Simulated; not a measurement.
A first try at a small convex hull of the Sc-Ir system, using the program through its Python package.

Notebook, run cell by cell (the value of a cell's last expression is shown):

```python
from collections import Counter
import warnings

import dft as az
import numpy as np
from tabulate import tabulate

PHASES = {
    "ScIr2 Fd-3m": (
        [(0.0, 3.674, 3.674), (3.674, 0.0, 3.674), (3.674, 3.674, 0.0)],
        [
            ("Sc", (0.0, 0.0, 0.0)),
            ("Sc", (0.25, 0.25, 0.25)),
            ("Ir", (0.625, 0.625, 0.625)),
            ("Ir", (0.125, 0.625, 0.625)),
            ("Ir", (0.625, 0.625, 0.125)),
            ("Ir", (0.625, 0.125, 0.625)),
        ],
    ),
    "ScIr Pm-3m": (
        [(3.206, 0.0, 0.0), (0.0, 3.206, 0.0), (0.0, 0.0, 3.206)],
        [
            ("Sc", (0.5, 0.5, 0.5)),
            ("Ir", (0.0, 0.0, 0.0)),
        ],
    ),
    "ScIr3 Pm-3m": (
        [(3.92767, 0.0, 0.0), (0.0, 3.92767, 0.0), (0.0, 0.0, 3.92767)],
        [
            ("Sc", (0.0, 0.0, 0.0)),
            ("Ir", (0.0, 0.5, 0.5)),
            ("Ir", (0.5, 0.5, 0.0)),
            ("Ir", (0.5, 0.0, 0.5)),
        ],
    ),
    "Sc": (
        [(3.309, 0.0, 0.0), (-1.6545, 2.865678, 0.0), (0.0, 0.0, 5.2733)],
        [
            ("Sc", (1 / 3, 2 / 3, 0.25)),
            ("Sc", (2 / 3, 1 / 3, 0.75)),
        ],
    ),
    "Ir": (
        [(0.0, 1.9156, 1.9156), (1.9156, 0.0, 1.9156), (1.9156, 1.9156, 0.0)],
        [
            ("Ir", (0.0, 0.0, 0.0)),
        ],
    ),
}
```

```python
def build(vectors, sites):
    crystal = az.Crystal(lattice=az.Lattice.of(vectors))
    for symbol, position in sites:
        crystal = crystal.atom(symbol, position)
    return crystal
```

```python
def compute(name, crystal):
    calc = (
        crystal.calculation()
        .functional(az.Functional.R2SCAN)
        .basis(40)
        .kpoints(spacing=0.33)
        .occupations("fermi_dirac", width=0.05)
        .scf(max_iterations=70)
    )
    calc = calc.relax(force_tolerance=0.02, max_steps=30, cell=True)
    return calc.run(threads=1)
```

```python
def counts(outcome):
    return Counter(site.symbol for site in outcome.lattice.sites)
```

```python
def formation_energy(outcome, mu):
    n = counts(outcome)
    return (outcome.report["energy_sigma0_ev"] - sum(k * mu[element] for element, k in n.items())) / sum(n.values())
```

```python
warnings.simplefilter("ignore", az.DeckWarning)
```

```python
phases = {name: build(*cell) for name, cell in PHASES.items()}
```

```python
done = {}
for name, crystal in phases.items():
    done[name] = compute(name, crystal)
    print(f"{name}: {done[name].report['energy_sigma0_ev']:.4f} eV, {len(done[name].lattice.sites)} atoms")
```

    Traceback (most recent call last):
      File "<cell 8>", line 3, in <module>
        done[name] = compute(name, crystal)
                     ~~~~~~~^^^^^^^^^^^^^^^
      File "<cell 3>", line 11, in compute
        return calc.run(threads=1)
               ~~~~~~~~^^^^^^^^^^^
      ...
    dft.NonConvergedError: refused after 8 iterations: one_centre_occupation = 2.11e0 (threshold 2.00e0); read on the Ir atom at site 3 (counted from 0), in its partial waves of l = 1. The loop had accepted its state. The figure is how many electrons the atom's PAW partial-wave expansion lays in one spin orbital inside its sphere. Of a state that the partial waves describe, at an atom whose sphere does not reach far into another's, it is at most what a level can hold: about one, and more with the corrected tetrahedra; the threshold leaves room over one. Most likely the run has filled a ghost state, a level that the dataset's projectors bind and the atom lacks (a dataset that is sound under one functional can have one under another), or spheres, of atoms or of an atom and its images, overlap so deeply that the expansion counts electrons twice. The SCF's residuals do not see that, and the energy, the forces and the levels can be wrong by many eV: no result is given. To try: another dataset for the element (`hamiltonian.pseudopotentials`: `source: dft` if the run read another table, another `kind`, or another file under `paw`); where atoms stand so close that spheres overlap [...]
    The last result that the run could keep is in <dir> where next_state_free_energy_ev on a file's second line is a number, the run has left its state, where lower_state_in_no_save there is true it has gone on to a lower one that no save has, where lower_state_not_kept there is true it has shown a lower one that it does not keep, where withdrawn there is true it has taken that telling back, where relaxation_convergence_pending there is true the relaxation had not been seen to end on it, where checkpoint_pending there is true a resume need not go on from it, and where ended_on there is non_converged, with further_exchange_loops ahead (goes_on_to, as later_telling there has it, where it stands), the run gives no result, that one neither; one whose goes_on_to is unconverged_end is of a structure not shown to be relaxed.

What is wrong, and how is it mended?

The fault: a cutoff meant in rydberg is read as eV, so the basis is far too small. The change:

```diff
--- before
+++ after
@@
         .functional(az.Functional.R2SCAN)
-        .basis(40)
+        .basis(19 * az.Ha)
+        .scf(max_iterations=70)
         .kpoints(spacing=0.33)
         .occupations("fermi_dirac", width=0.05)
-        .scf(max_iterations=70)
     )
```

The cells in order, each with its output:

(earlier cells as before)

In [3]:
```python
def compute(name, crystal):
    calc = (
        crystal.calculation()
        .functional(az.Functional.R2SCAN)
        .basis(19 * az.Ha)
        .scf(max_iterations=70)
        .kpoints(spacing=0.33)
        .occupations("fermi_dirac", width=0.05)
    )
    calc = calc.relax(force_tolerance=0.02, max_steps=30, cell=True)
    return calc.run(threads=1)
```

In [4]:
```python
def counts(outcome):
    return Counter(site.symbol for site in outcome.lattice.sites)
```

In [5]:
```python
def formation_energy(outcome, mu):
    n = counts(outcome)
    return (outcome.report["energy_sigma0_ev"] - sum(k * mu[element] for element, k in n.items())) / sum(n.values())
```

In [6]:
```python
warnings.simplefilter("ignore", az.DeckWarning)
```

In [7]:
```python
phases = {name: build(*cell) for name, cell in PHASES.items()}
```

In [8]:
```python
done = {}
for name, crystal in phases.items():
    done[name] = compute(name, crystal)
    print(f"{name}: {done[name].report['energy_sigma0_ev']:.4f} eV, {len(done[name].lattice.sites)} atoms")
```
```text
ScIr2 Fd-3m: -52080.9722 eV, 6 atoms
ScIr Pm-3m: -14091.4340 eV, 2 atoms
ScIr3 Pm-3m: -37989.3832 eV, 4 atoms
Sc: -4281.1541 eV, 2 atoms
Ir: -11948.7422 eV, 1 atoms
```

In [9]:
```python
references = {"Sc": "Sc", "Ir": "Ir"}
mu = {element: done[name].report["energy_sigma0_ev"] / len(done[name].lattice.sites) for element, name in references.items()}
points = sorted((counts(o)["Ir"] / len(o.lattice.sites), formation_energy(o, mu), name) for name, o in done.items())
```

In [10]:
```python
hull = []
for x, e, _ in points:
    while len(hull) > 1 and (hull[-1][0] - hull[-2][0]) * (e - hull[-2][1]) - (hull[-1][1] - hull[-2][1]) * (x - hull[-2][0]) <= 0:
        hull.pop()
    hull.append((x, e))
rows = [(name, x, e, e - np.interp(x, *zip(*hull))) for x, e, name in points]
print(tabulate(rows, headers=["phase", "x(Ir)", "E_form (eV/atom)", "above hull (eV/atom)"], floatfmt=".4f", tablefmt="plain"))
print("on the hull of these phases:", ", ".join(row[0] for row in rows if row[3] < 1e-6))
```
```text
phase          x(Ir)    E_form (eV/atom)    above hull (eV/atom)
Sc            0.0000              0.0000                  0.0000
ScIr Pm-3m    0.5000             -1.0574                  0.0000
ScIr2 Fd-3m   0.6667             -0.8082                  0.0000
ScIr3 Pm-3m   0.7500             -0.6449                  0.0000
Ir            1.0000              0.0000                  0.0000
on the hull of these phases: Sc, ScIr Pm-3m, ScIr2 Fd-3m, ScIr3 Pm-3m, Ir
```

Reading the output:
- Absolute energies stand on the zero of these potentials, so only differences at equal settings mean something.
- For the metals among these phases the mesh is modest: differences between phases can be off by up to 40 meV an atom.
- Spin-orbit coupling, which matters for elements this heavy, is left out.
- The cells come from databases of deposited and of computed structures, and not all need be stable phases.
- Differences under about 40 meV an atom lie within the error of mesh and functional, so such verdicts may flip; only the cells listed enter the hull.
- It ran for 120 s on 1 thread of Arm Neoverse N1, with other jobs on the host, peak memory 0.76 GiB.

(Lines on the test bed's own set-up are left out of the output.)
